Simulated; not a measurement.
## ZrNbB2: the effect of target pressure

The system is ZrNbB2.

```xyz
4
Lattice="3.1930 0.0000 0.0000 0.0000 1.7134 4.5920 0.0000 -1.7134 4.5920" Properties=species:S:1:pos:R:3 pbc="T T T"
Nb    1.5965    0.0000    7.9145
Zr    0.0000    0.0000    1.3626
B     0.0000    0.0000    4.0582
B     1.5965    0.0000    5.0325
```

The cell comes from a database or a generator and needn't be the stable form of this composition.

Alike in all runs:

| Item | Value |
| --- | --- |
| Program | unnamed code |
| Task | relaxation of cell and atoms |
| Functional | PBEsol |
| Potentials or basis | built-in PAW |
| Cutoff | 420 eV (not typed: the program's choice for these potentials) |
| k mesh | 8 × 8 × 8 |
| Occupations | fermi-dirac, width 0.05 eV |
| Spin | no spin polarisation |

Each run relaxes the cell or the atoms first.

Question: One run gave: relaxed volume 10.92 Å³/atom. Which target pressure did it use?
A. 30 GPa
B. 0 GPa
C. 5 GPa
D. 2 GPa
E. 10 GPa

Answer: A.

```csv
target pressure,relaxed volume (Å³/atom)
0 GPa,12.18
2 GPa,12.08
5 GPa,11.92
10 GPa,11.69
20 GPa,11.27
30 GPa,10.92
```

Caveats: the plane-wave basis is chosen anew once the cell has moved, so the energies of steps on either side of that aren't comparable; the PAW data sets come from PBE, with cores solved anew for the run's functional, which leaves a small shift of forces and pressure.

Timing: 6 timed runs behind this (PBEsol cell relaxation; inputs of 4 atoms) took 44 to 60 s of wall time each (median 56 s), on 2 threads of Arm Neoverse V1. Launch command: `dft run input.yaml --threads 2 --pin off --max-ram 5632MiB --backend cpu --events-out ev --progress --plain --runs-dir out`. The hosts were shared with other jobs. The program was a development build.
